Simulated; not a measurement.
# EuMgPb (Pnma): the equilibrium volume, part 3 of 3

Aim: the volume at which the pressure of EuMgPb (Pnma) vanishes.

DFT PBEsol, scalar-relativistic, plane waves, PAW. The steps go on from the part before.

**4. Full relaxation once more, on the mesh of the new cell**

input.yaml

```yaml
crystal:
  lattice:
    - [7.8310755094, 0.0, 0.0]
    - [0.0, 4.8311559213, 0.0]
    - [0.0, 0.0, 8.8634625968]
  atoms:
    - { symbol: Eu, position: [0.0141308462, 0.25, 0.3041638152], spin: 7.52 }
    - { symbol: Eu, position: [0.5141308462, 0.25, 0.1958361848], spin: 7.52 }
    - { symbol: Eu, position: [0.9858691538, 0.75, 0.6958361848], spin: 7.52 }
    - { symbol: Eu, position: [0.4858691538, 0.75, 0.8041638152], spin: 7.52 }
    - { symbol: Mg, position: [0.155400471, 0.25, 0.9320000552] }
    - { symbol: Mg, position: [0.655400471, 0.25, 0.5679999448] }
    - { symbol: Mg, position: [0.844599529, 0.75, 0.0679999448] }
    - { symbol: Mg, position: [0.344599529, 0.75, 0.4320000552] }
    - { symbol: Pb, position: [0.2658403169, 0.25, 0.6066678427] }
    - { symbol: Pb, position: [0.7658403169, 0.25, 0.8933321573] }
    - { symbol: Pb, position: [0.7341596831, 0.75, 0.3933321573] }
    - { symbol: Pb, position: [0.2341596831, 0.75, 0.1066678427] }
basis:
  ecutwfc: 420
kpoints:
  mp_grid: { grid: [4, 6, 4] }
hamiltonian:
  xc: pbesol
scf:
  occupations: { method: gaussian, width: 0.05 }
  lower_state_search: "off"
output:
  forces: true
  stress: true
  eigenvalues: true
  populations: true
  hubbard: { sites: [{ species: Eu, l: f }] }
  write_density: true
  write_potential: true
  elf: true
  volumetric_format: npy
magnetization:
  spin_polarized: true
relax:
  adjacent_minimum: "off"
  f_tol: 0.005
  max_steps: 80
  cell: { stress_tol: 0.05 }
```

On the command line:

```bash
$ dft run input.yaml --threads 8 --pin off --max-ram 14336MiB --backend cpu --events-out ev --progress --plain --runs-dir out
```

The log of the run:

```text
Warning: RAYON_NUM_THREADS=8 ignored (pool sized by the plan → 8); use --threads N
Eu: projections on atomic orbitals take those of the free atom [Kr 4d10] 4f7 5s2 5p6 5d0 6s2, of charge +0.00 (hamiltonian.pseudopotentials.projection_atoms); the dataset's partial waves leave at most 1.0e-3 of an orbital's norm unspanned inside its sphere
Engine: dft, aarch64-unknown-linux-gnu
Pseudopotentials: kind: paw
Pseudopotential: Eu, paw, valence charge 17, recommended cutoff 420 eV (normal), Eu.paw
Pseudopotential: Mg, paw, valence charge 10, recommended cutoff 420 eV (normal), Mg.paw
Pseudopotential: Pb, paw, valence charge 14, recommended cutoff 420 eV (normal), Pb.paw
Functional definition: PBEsol
  exchange = pbesol_x
  correlation = pbesol_c
Crystal: 12 atoms, lattice volume = 335.333 Å³
Basis set: ecut = 420 eV, 6531 PW (Γ), exchange–correlation on 108×72×120 points (8 copies of the dense FFT grid, shifted against one another)
Bands: 117, of which v1, the nominal top of the filled ones, is band 82 counted from 1 (81 counted from 0)
Symmetry: 8 space group operations
Space group: Pnma (ITA 62), of the structure as read, at distance tolerance 6.9e-5 Å
Magnetic group: BNS 62.441 (UNI 539), of the structure as read, at distance tolerance 6.9e-5 Å
k-points: 36 of 96
Non-local potential: Eu, projectors of the file, l = 0: 3, l = 1: 2, l = 2: 2, l = 3: 3
Non-local potential: Mg, projectors of the file, l = 0: 3, l = 1: 2, l = 2: 1
Non-local potential: Pb, projectors of the file, l = 0: 2, l = 1: 2, l = 2: 2, l = 3: 2
PAW form: soft (Blöchl's): semilocal exchange-correlation on the pseudo side does not see the compensation charge
PAW frozen core: Eu, regenerated for the run's functional, and the local potential with it (the file was generated under x = pbe(κ = 0.804, μ = 0.2195149727645171), c = pbe(β = 0.06672455060314922))
PAW frozen core: Mg, regenerated for the run's functional, and the local potential with it (the file was generated under x = pbe(κ = 0.804, μ = 0.2195149727645171), c = pbe(β = 0.06672455060314922))
PAW frozen core: Pb, regenerated for the run's functional, and the local potential with it (the file was generated under x = pbe(κ = 0.804, μ = 0.2195149727645171), c = pbe(β = 0.06672455060314922))
PAW one-centre angular grid: Eu, 590 points (default); XC on 64 Gauss nodes
PAW one-centre angular grid: Mg, 110 points (default); XC on 64 Gauss nodes
PAW one-centre angular grid: Pb, 590 points (default); XC on 64 Gauss nodes
Initial density: superposition of atomic densities (chi_scale 0.1, normalization cell, long waves kept (reshape's long-wave potential 0.01 eV rms))
Starting moments: Σ|m| = 30.08 μB on 4 of 12 sites
Initial wavefunctions: pseudopotential atomic-orbital guess
Functional: x = pbesol(κ = 0.804, μ = 0.12345679012345678), c = pbesol(β = 0.046)
SCF iter   1: F=—  HF=-89328.362153 eV  |F-HF|=—  |Δ(HF+E_count)|=         —  Δρ=2.20e-1 (↑2.20e-1 ↓1.51e-1)  dr2=2.79e1  dr2_m=1.04e2  M=29.886 μB ∫|m|=30.381 μB  β_m=1.00  ethr=3.10e-3  ⟨swp⟩=5.8  Hψ=32878  notcnv=0  defer=68
preconditioner: auto → Kerker (q_TF=auto, 2.422 Å⁻¹)  [metal: Δε(μ)=0.003 eV  Ē_g=11.676 eV  σ=0.050 eV  W_gap=0.04  n_scr=74 (ndim 8)  ℏωp=22.6 eV  f_vac=0.000  D(μ)=10.40/eV (n_scr^D=72)]
spin=Collinear: Kerker preconditioning applied to the charge; magnetization (m = ρ↑ − ρ↓) channel mixes plain (no charge-response kernel on spin).
SCF iter   2: F=—  HF=-89304.555101 eV  |F-HF|=—  |Δ(HF+E_count)|=    2.38e1  Δρ=4.46e-2 (↑4.46e-2 ↓2.40e-2)  dr2=5.72e0  dr2_m=3.00e0  M=28.755 μB ∫|m|=29.467 μB  β_m=1.00  ethr=3.10e-3  ⟨swp⟩=3.7  Hψ=20007  notcnv=0  defer=1042
SCF iter   3: F=—  HF=-89311.975039 eV  |F-HF|=—  |Δ(HF+E_count)|=    7.42e0  Δρ=8.02e-3 (↑8.02e-3 ↓7.26e-3)  dr2=9.44e-1  dr2_m=1.36e-2  M=28.277 μB ∫|m|=28.941 μB  β_m=1.00  ethr=3.10e-3  ⟨swp⟩=5.3  Hψ=22206  notcnv=0  defer=1063
SCF iter   4: F=—  HF=-89320.770636 eV  |F-HF|=—  |Δ(HF+E_count)|=    8.80e0  Δρ=4.10e-3 (↑3.43e-3 ↓4.10e-3)  dr2=1.33e-1  dr2_m=8.35e-3  M=28.149 μB ∫|m|=28.805 μB  β_m=0.30  ethr=5.75e-4  ⟨swp⟩=4.5  Hψ=17733  notcnv=0  defer=1070
SCF iter   5: F=—  HF=-89327.244078 eV  |F-HF|=—  |Δ(HF+E_count)|=    6.47e0  Δρ=1.53e-2 (↑1.53e-2 ↓4.02e-3)  dr2=4.63e-1  dr2_m=2.62e-1  M=27.974 μB ∫|m|=28.537 μB  β_m=0.30  ethr=8.12e-5  ⟨swp⟩=4.9  Hψ=17278  notcnv=0  defer=1091
SCF iter   6: F=—  HF=-89329.726717 eV  |F-HF|=—  |Δ(HF+E_count)|=    2.48e0  Δρ=9.55e-3 (↑9.55e-3 ↓4.38e-3)  dr2=4.98e-1  dr2_m=3.82e-2  M=28.184 μB ∫|m|=28.850 μB  β_m=1.00  ethr=8.12e-5  ⟨swp⟩=5.0  Hψ=18546  notcnv=0  defer=1083
SCF iter   7: F=—  HF=-89330.876181 eV  |F-HF|=—  |Δ(HF+E_count)|=    1.15e0  Δρ=8.82e-3 (↑8.82e-3 ↓1.53e-3)  dr2=2.02e-1  dr2_m=7.76e-2  M=27.980 μB ∫|m|=28.523 μB  β_m=0.30  ethr=8.12e-5  ⟨swp⟩=5.3  Hψ=18832  notcnv=0  defer=1087
SCF iter   8: F=—  HF=-89331.260946 eV  |F-HF|=—  |Δ(HF+E_count)|=   3.85e-1  Δρ=1.60e-3 (↑1.60e-3 ↓1.25e-3)  dr2=1.31e-2  dr2_m=2.46e-3  M=28.084 μB ∫|m|=28.679 μB  β_m=1.00  ethr=8.12e-5  ⟨swp⟩=3.8  Hψ=14571  notcnv=0  defer=1072
SCF iter   9: F=—  HF=-89331.488208 eV  |F-HF|=—  |Δ(HF+E_count)|=   2.27e-1  Δρ=2.50e-3 (↑2.50e-3 ↓6.38e-4)  dr2=2.74e-2  dr2_m=3.46e-3  M=28.109 μB ∫|m|=28.720 μB  β_m=1.00  ethr=7.99e-6  ⟨swp⟩=2.3  Hψ=12955  notcnv=0  defer=1065
SCF iter  10: F=—  HF=-89331.583769 eV  |F-HF|=—  |Δ(HF+E_count)|=   9.56e-2  Δρ=1.28e-3 (↑1.28e-3 ↓4.23e-4)  dr2=8.21e-3  dr2_m=8.91e-4  M=28.099 μB ∫|m|=28.708 μB  β_m=1.00  ethr=7.99e-6  ⟨swp⟩=3.2  Hψ=11926  notcnv=0  defer=1069
[... 2 lines left out ...]
spin-set hold released at iteration 11 (site moments contracting): the magnetisation degrees of freedom join the quasi-Newton model from the next iteration; the mixer history was flushed
[... 7 lines left out ...]
SCF iter  18: F=-89331.664257 eV  HF=-89331.664257 eV  |F-HF|=4.15e-9  |Δ(HF+E_count)|=   6.84e-9  Δρ=8.67e-7 (↑8.67e-7 ↓4.91e-7)  dr2=7.53e-9  dr2_m=6.11e-10  M=28.091 μB ∫|m|=28.703 μB  β_m=0.90  ethr=6.10e-11  ⟨swp⟩=18.6  Hψ=72370  notcnv=0
iter 19 did not close the SCF: its close was put off until two iterations running show no level that it waits for move by more than its bar (scf_convergence_deferred on its scf_iter line)
SCF iter  19: F=-89331.664257 eV  HF=-89331.664257 eV  |F-HF|=3.78e-9  |Δ(HF+E_count)|=  6.40e-10  Δρ=1.09e-6 (↑1.09e-6 ↓2.38e-7)  dr2=5.66e-9  dr2_m=8.67e-10  M=28.091 μB ∫|m|=28.703 μB  β_m=0.95  ethr=4.59e-12  ⟨swp⟩=5.9  Hψ=44978  notcnv=0
SCF iter  20: F=-89331.664257 eV  HF=-89331.664257 eV  |F-HF|=1.31e-10  |Δ(HF+E_count)|=  5.97e-10  Δρ=2.06e-7 (↑2.06e-7 ↓8.43e-8)  dr2=2.43e-10  dr2_m=3.34e-11  M=28.091 μB ∫|m|=28.703 μB  ethr=3.45e-12  ⟨swp⟩=6.0  Hψ=44213  notcnv=0
SCF 1 converged in 20 iterations: F = -89331.664257 eV  dr2 = 2.43e-10
relax step   1: F+E_penalty+E_count = -89331.66425674 eV  Δ(F+E_penalty+E_count) = +0.000e0 eV  max|allowed force component| = 1.096e-3 eV/Å  Δτ_max = 0.0000 Å  P = -0.010 GPa  Ω = 335.333 Å³  (20 SCF iters, dr2 threshold 1.00e-7 eV, accepted)
Initial density: handed on by an earlier stage of this run
Starting moments: Σ|m| = 30.08 μB on 4 of 12 sites; this step starts from the density that it was given
Initial wavefunctions: pseudopotential atomic-orbital guess (no wavefunctions were taken with the density)
iter 1 solved again at ethr=7.43e-8 eV; its pass at ethr=3.10e-3 eV (dr2=1.22e-4 eV) is discarded
SCF iter   1: F=—  HF=-89331.664149 eV  |F-HF|=—  |Δ(HF+E_count)|=         —  Δρ=8.37e-7 (↑8.37e-7 ↓1.66e-7)  dr2=2.18e-9  dr2_m=6.42e-10  M=28.091 μB ∫|m|=28.703 μB  β_m=0.30  ethr=7.43e-8  ⟨swp⟩=5.0  Hψ=67195  notcnv=0
eigensolver tolerance schedule: the retry pair's looser diagonalisation over-reported the residual by 55801.05 of it (diagonalisation noise at an unbounded share of the residual, at the tolerance the schedule requests for it); recorded, not acted on — ethr = c·dr2/N_el stays at c = 1.0e-1
preconditioner: auto → Kerker (q_TF=auto, 2.422 Å⁻¹)  [metal: Δε(μ)=0.009 eV  Ē_g=13.293 eV  σ=0.050 eV  W_gap=0.10  n_scr=74 (ndim 8)  ℏωp=22.6 eV  f_vac=0.000  D(μ)=6.30/eV (n_scr^D=38)]
spin=Collinear: Kerker preconditioning applied to the charge; magnetization (m = ρ↑ − ρ↓) channel mixes plain (no charge-response kernel on spin).
SCF iter   2: F=—  HF=-89331.664257 eV  |F-HF|=—  |Δ(HF+E_count)|=   1.08e-4  Δρ=1.02e-6 (↑1.02e-6 ↓8.11e-8)  dr2=3.45e-9  dr2_m=8.20e-10  M=28.091 μB ∫|m|=28.703 μB  β_m=0.30  ethr=1.33e-12  ⟨swp⟩=4.3  Hψ=23616  notcnv=0
SCF iter   3: F=—  HF=-89331.664257 eV  |F-HF|=—  |Δ(HF+E_count)|=  3.93e-10  Δρ=1.35e-7 (↑1.35e-7 ↓7.16e-8)  dr2=1.84e-10  dr2_m=1.43e-11  M=28.091 μB ∫|m|=28.703 μB  β_m=0.53  ethr=1.33e-12  ⟨swp⟩=1.5  Hψ=9424  notcnv=0
SCF iter   4: F=—  HF=-89331.664257 eV  |F-HF|=—  |Δ(HF+E_count)|=  5.82e-11  Δρ=2.06e-7 (↑2.06e-7 ↓3.98e-8)  dr2=1.77e-10  dr2_m=3.17e-11  M=28.091 μB ∫|m|=28.703 μB  β_m=0.69  ethr=1.00e-12  ⟨swp⟩=9.5  Hψ=42875  notcnv=0
SCF iter   5: F=-89331.664257 eV  HF=-89331.664257 eV  |F-HF|=1.46e-11  |Δ(HF+E_count)|=    0.00e0  Δρ=7.13e-8 (↑7.13e-8 ↓2.41e-8)  dr2=3.05e-11  dr2_m=4.21e-12  M=28.091 μB ∫|m|=28.703 μB  ethr=1.00e-12  ⟨swp⟩=5.0  Hψ=34794  notcnv=0
SCF 2 converged in 5 iterations: F = -89331.664257 eV  dr2 = 3.05e-11
relax step   2: F+E_penalty+E_count = -89331.66425674 eV  Δ(F+E_penalty+E_count) = -8.731e-11 eV  max|allowed force component| = 1.097e-3 eV/Å  Δτ_max = 0.0000 Å  P = -0.010 GPa  Ω = 335.333 Å³  stress off target by 1.25e-2 GPa  SCF on the basis re-selected at this cell (its energy is not comparable with the rows above)  (5 SCF iters)
basis re-selected at this cell: Δ(F+E_penalty+E_count) = -8.731e-11 eV, ΔP = +0.000 GPa vs the last step (what re-selecting the basis moved, of the pressure what is left beyond the Pulay correction that the steps carried, after the strain that the cell walked since its last selection, with what the two solves' SCF thresholds leave and, on support functions, any second-order correction that the steps lacked; it is no measure of the basis error at this ecutwfc). This SCF's stress stands 1.25e-2 GPa from its target on what of the cell is left free (relax.cell.stress_tol is 5.00e-2 GPa) and its largest allowed force component is 1.10e-3 eV/Å (relax.f_tol is 5.00e-3 eV/Å): within both
SCF converged after 5 iterations
Magnetization: 28.0913 μB (96.0457 up, 67.9543 down)
Absolute magnetization: 28.7236 μB (∫|ρ↑−ρ↓|, with the PAW one-centre terms)
Spin contamination: 0.1359 ħ² per cell (⟨S²⟩ above its minimum at these occupations)
Per-site moments (μB) at R_I (Å): [(6.836543890555111, 1.3727307473282377), (6.836543890555116, 1.372730747328238), (6.836543890555109, 1.3727307473282377), (6.836543890555116, 1.3727307473282375), (0.002854499962042823, 1.2105469483663416), (0.0028544999620429977, 1.2105469483663416), (0.0028544999620436153, 1.2105469483663414), (0.0028544999620435493, 1.2105469483663416), (-0.03790519299920204, 1.2105469483663416), (-0.03790519299920116, 1.2105469483663414), (-0.037905192999201184, 1.2105469483663416), (-0.037905192999201635, 1.2105469483663416)]
Free energy (F): -89331.664257 eV
Harris-Foulkes:  -89331.664257 eV  (|F-HF|=1.46e-11)
Internal energy: -89331.656387 eV  (E = F + TS)
E sigma→0 (E₀):  -89331.660322 eV
Entropy (-TS):   -0.007870 eV (-0.656 meV/atom)
Fermi energy:    10.102235 eV
--- Per-component energies (eV) ---
  E_band       = -1528.630233
  E_kinetic    = 2888.943673
  E_local      = -18293.041156  (includes V_loc(G=0)·N_el)
  E_nonlocal   = 3684.980639
  E_hartree    = 7025.594558
  E_xc         = -1695.959915
  E_vxc        = -1492.591321  (∫ρ·V_xc dr)
  E_paw        = -67309.622347  (= ΣΔE_a)
  E_vpaw       = -2368.110969  (= ΣTr[D̂ρ^β])
  E_aug_tail   = 0.000190  (compensation charges beyond the density's cutoff)
  E_ewald      = -15635.383268
  E_core_change = 2.831240  (= ΣΔE_core)
  E_smearing   = -0.007870  (= −TS)
  E_closure    = 0.000000  (closes the sum)
  Σ components = -89331.664257   (vs F -89331.664257, Δ=0.00e0)
--- Forces (eV/Å), atoms counted from 1 ---
  atom   1  Eu    -0.00059792     0.00000000    -0.00076507
  atom   2  Eu    -0.00059792     0.00000000     0.00076507
  atom   3  Eu     0.00059792     0.00000000     0.00076507
  atom   4  Eu     0.00059792    -0.00000000    -0.00076507
  atom   5  Mg     0.00012739     0.00000000    -0.00109655
  atom   6  Mg     0.00012739     0.00000000     0.00109655
  atom   7  Mg    -0.00012739     0.00000000     0.00109655
  atom   8  Mg    -0.00012739     0.00000000    -0.00109655
  atom   9  Pb    -0.00035082    -0.00000000    -0.00014486
  atom  10  Pb    -0.00035082     0.00000000     0.00014486
  atom  11  Pb     0.00035082    -0.00000000     0.00014486
  atom  12  Pb     0.00035082     0.00000000    -0.00014486
  max |Σ_I F_I| component: 2.03e-18 eV/Å
--- Stress (GPa, compression-positive) ---
       -0.012478       0.000000       0.000000
        0.000000      -0.009915       0.000000
        0.000000       0.000000      -0.008831
  P = ⅓ Tr σ = -0.0104 GPa (-0.104 kbar)
--- Band table (eV; the first three rows and the last of 72) ---
  k-point 0 ↑: bands = ["-65.6997", "-65.6997", "-65.6996", "-65.6996", "-32.6478", "-32.6477", "-32.6461", "-32.6461", "-32.6428", "-32.6428", "-32.6413", "-32.6413", "-32.6364", "-32.6363", "-32.6363", "-32.6363", "-31.2069", "-31.2031", "-31.1994", "-31.1959", "-10.1117", "-10.0941", "-10.0627", "-10.0443", "-9.9933", "-9.9814", "-9.9797", "-9.9772", "-9.9661", "-9.9481", "-9.9149", "-9.9120", "-6.2984", "-6.2850", "-6.2828", "-6.2810", "-6.2794", "-6.2774", "-6.2731", "-6.2683", "-6.2459", "-6.2450", "-6.2439", "-6.2385", "-6.2302", "-6.2299", "-6.2272", "-6.2207", "-6.2197", "-6.2170", "-6.2075", "-6.2042", "0.5815", "1.5440", "1.6002", "1.7399", "5.9071", "6.0167", "7.0265", "7.7243", "7.9106", "8.6428", "8.6620", "8.8196", "9.0130", "9.4612", "9.4858", "9.5212", "9.5839", "9.6343", "9.7436", "9.8210", "9.8221", "9.8251", "9.8283", "9.8283", "9.8302", "9.8347", "9.8363", "9.8396", "9.8572", "9.8601", "9.8614", "9.8633", "9.8731", "9.8751", "9.8814", "9.8879", "9.8891", "9.8901", "9.9134", "9.9276", "9.9830", "10.0482", "10.3062", "10.4253", "10.4276", "10.5962", "10.6145", "10.8196", "10.8336", "11.1864", "11.4645", "11.5375", "11.5688", "12.0917", "12.3671", "12.4459", "12.6861", "12.7115", "13.3049", "13.4595", "13.8019", "13.8316", "13.8322", "14.0648", "14.4172"]
[... 3 lines left out ...]
--- Relaxed structure (1 steps of the walk, 1 accepted, 1 SCFs on fresh bases) ---
  F+E_penalty+E_count = -89331.66425674 eV   max|allowed force component| = 1.097e-3 eV/Å   (the final SCF, on the basis selected at the relaxed cell)
  cell:  # Å, volume = 335.3327 Å³
    - [7.8310755094, 0.0, 0.0]
    - [0.0, 4.8311559213, 0.0]
    - [0.0, 0.0, 8.8634625968]
  atoms:
    - { symbol: Eu, position: [0.0141308462, 0.25, 0.3041638152000001] }
    - { symbol: Eu, position: [0.5141308462, 0.25, 0.19583618480000003] }
    - { symbol: Eu, position: [0.9858691538, 0.7500000000000001, 0.6958361848] }
    - { symbol: Eu, position: [0.48586915379999995, 0.7500000000000001, 0.8041638152000001] }
    - { symbol: Mg, position: [0.155400471, 0.25, 0.9320000552] }
    - { symbol: Mg, position: [0.655400471, 0.25, 0.5679999448000002] }
    - { symbol: Mg, position: [0.844599529, 0.7500000000000001, 0.0679999448] }
    - { symbol: Mg, position: [0.344599529, 0.7500000000000001, 0.43200005520000007] }
    - { symbol: Pb, position: [0.26584031689999993, 0.25, 0.6066678427000001] }
    - { symbol: Pb, position: [0.7658403169, 0.25, 0.8933321573] }
    - { symbol: Pb, position: [0.7341596831, 0.7500000000000001, 0.39333215730000004] }
    - { symbol: Pb, position: [0.2341596831, 0.7500000000000001, 0.10666784270000002] }
--- Löwdin populations: 12 sites ---
  site symbol       q [e]    m [muB]
     0     Eu     17.1662     7.1145
     1     Eu     17.1662     7.1145
     2     Eu     17.1662     7.1145
     3     Eu     17.1662     7.1145
     4     Mg      8.6241     0.0028
     5     Mg      8.6241     0.0028
     6     Mg      8.6241     0.0028
     7     Mg      8.6241     0.0028
     8     Pb     15.0329    -0.1106
     9     Pb     15.0329    -0.1106
    10     Pb     15.0329    -0.1106
    11     Pb     15.0329    -0.1106
  spilling = 0.004313 (of n_electrons = 164.000000)
--- Occupation matrices: 4 shells (Löwdin-built; ε = 2.00e-2, provisional) ---
  Eu0 f_4F: site group Cs (m)
  Eu0 f_4F up     Tr n = 6.8453  λ = 0.965 0.968 0.976 0.981 0.982 0.985 0.988  [7× z3 0.14 A'(0.57)]
  Eu0 f_4F dn     Tr n = 0.0219  λ = 0.001 0.002 0.002 0.003 0.004 0.004 0.005  [7× z3 0.14 A'(0.57)]
  Eu1 f_4F: site group Cs (m)
  Eu1 f_4F up     Tr n = 6.8453  λ = 0.965 0.968 0.976 0.981 0.982 0.985 0.988  [7× z3 0.14 A'(0.57)]
  Eu1 f_4F dn     Tr n = 0.0219  λ = 0.001 0.002 0.002 0.003 0.004 0.004 0.005  [7× z3 0.14 A'(0.57)]
  Eu2 f_4F: site group Cs (m)
  Eu2 f_4F up     Tr n = 6.8453  λ = 0.965 0.968 0.976 0.981 0.982 0.985 0.988  [7× z3 0.14 A'(0.57)]
  Eu2 f_4F dn     Tr n = 0.0219  λ = 0.001 0.002 0.002 0.003 0.004 0.004 0.005  [7× z3 0.14 A'(0.57)]
  Eu3 f_4F: site group Cs (m)
  Eu3 f_4F up     Tr n = 6.8453  λ = 0.965 0.968 0.976 0.981 0.982 0.985 0.988  [7× z3 0.14 A'(0.57)]
  Eu3 f_4F dn     Tr n = 0.0219  λ = 0.001 0.002 0.002 0.003 0.004 0.004 0.005  [7× z3 0.14 A'(0.57)]
  Tr n, λ and their labels are of the run-group-symmetrised matrices; stabiliser: 8 of 16 elements of G0×{1,Θ} (closed), max defect 9.0e-16 at τ = 4.2e-3
```

It took 1.8 min on 8 threads of Arm Neoverse V2, shared host; peak memory 3 GiB.

Step by step:

```tsv
step	energy from step 1 (meV/atom)	largest force component (eV/Å)	pressure (GPa)	volume (Å³/atom)
1	0.0	0.001	-0.01	27.944
2	0.0	0.001	-0.01	27.944
```

Step 1 is the start. Step 2 repeats the geometry before it on a plane-wave basis chosen anew for the final cell, which leaves the energy as it was. The run keeps the 8 symmetry operations that it found, so it can't reach a distortion that breaks them.

Result: volume 27.944 Å³/atom, pressure -0.01 GPa, metallic, spin moments in the atoms' spheres Eu 6.84 μB.

**5. Pressure against volume so far**

```tsv
step	level	mesh	relaxed	volume (Å³/atom)	pressure (GPa)
2	PBEsol	2×4×2	nothing	30.487	-2.82
3	PBEsol	4×6×4	all	27.944	-0.01
4	PBEsol	4×6×4	all	27.944	-0.01
```

How the cell compares, before and after:

| cell as typed | before | after | change |
| --- | --- | --- | --- |
| a (Å) | 8.167 | 7.831 | -4.1 % |
| b (Å) | 4.952 | 4.831 | -2.4 % |
| c (Å) | 9.046 | 8.863 | -2.0 % |
| volume (Å³/atom) | 30.487 | 27.944 | -8.3 % |
| shortest distance (Å) | 3.025 | 2.935 | -3.0 % |
| space group | Pnma | Pnma | same |

**6. Outcome**

The summary covers parts 1 to 3. Changes of volume or cell count from the first structure of part 1.

| quantity | value |
| --- | --- |
| volume | 27.944 Å³/atom |
| pressure | -0.01 GPa |
| conventional cell | a = 7.831 Å, b = 4.831 Å, c = 8.863 Å, α = 90.00°, β = 90.00°, γ = 90.00° |
| gap on the mesh | none (metal) |
| spin moments in spheres | Eu 6.84 μB |

Over the 3 runs shown the cell moved from 30.49 to 27.94 Å³/atom, a change of -8.3 %, where the pressure is zero within 0.01 GPa. Spin–orbit coupling is left out, though the cell holds Pb; in elements this heavy it can shift levels and gaps by tenths of an eV. No U acts on the 4f shell, so its levels can lie too near the Fermi level.
